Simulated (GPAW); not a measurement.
A run of GPAW 26.7.0:

File run.py:

```python
from ase import Atoms
from ase.dft.bandgap import bandgap
from ase.io import write
from ase.units import GPa
from gpaw import GPAW, PW, setup_paths

setup_paths.insert(0, '.')

atoms = Atoms(['Sb', 'Sb', 'In', 'Al'],
              cell=[[4.50616554, 0.0, 0.0],
                    [0.0, 4.50616554, 0.0],
                    [0.0, 0.0, 6.34882299]],
              scaled_positions=[[0.5, 0.0, 0.76663463],
                                [0.0, 0.5, 0.23336537],
                                [0.5, 0.5, 0.5],
                                [0.0, 0.0, 0.0]],
              pbc=True)

calc = GPAW(mode=PW(600),
            xc='PBEsol',
            kpts={'size': (6, 6, 4), 'gamma': True},
            occupations={'name': 'fermi-dirac', 'width': 0.05},
            nbands=37,
            convergence={'density': 1e-05, 'energy': 1e-05},
            maxiter=150,
            txt='gpaw.txt')
atoms.calc = calc
energy = atoms.get_potential_energy()
forces = atoms.get_forces()
stress = atoms.get_stress()
calc.write('gs.gpw')
write('result.traj', atoms)
print(f'Energy: {energy:.6f} eV')
print('Forces (eV/A):')
print(forces.round(4))
print('Stress (GPa):', (stress / GPa).round(3))
print('Fermi level:', round(calc.get_fermi_level(), 4), 'eV')
print(f'Gap: {bandgap(calc)[0]:.4f} eV, direct: {bandgap(calc, direct=True)[0]:.4f} eV')

path = atoms.cell.bandpath('GXMGZRAZ,XR,MA', npoints=60, eps=1e-4)
bs_calc = calc.fixed_density(kpts=path, symmetry='off', nbands=60,
                             convergence={'bands': 'CBM+6.0', 'eigenstates': 1e-6}, txt='bands.txt')
bs = bs_calc.band_structure()
bs.write('bs.json')
print(f'Gap on the path: {bandgap(bs_calc)[0]:.4f} eV')
```

Potentials or basis: PAW data sets generated in the run's folder for this functional, pw.

Run with:

```sh
$ gpaw-setup -f PBEsol Al In Sb
$ OMP_NUM_THREADS=1 python run.py
```

Hardware: 1 thread of Arm Neoverse V2, with other jobs on the host.

How long does it take, and how much memory?

Wall time 4.1 min on 1 thread of Arm Neoverse V2, on a shared host, peak memory 0.65 GiB. Counts: scf iterations 18, plane waves 4328, bands 37, k points 30.
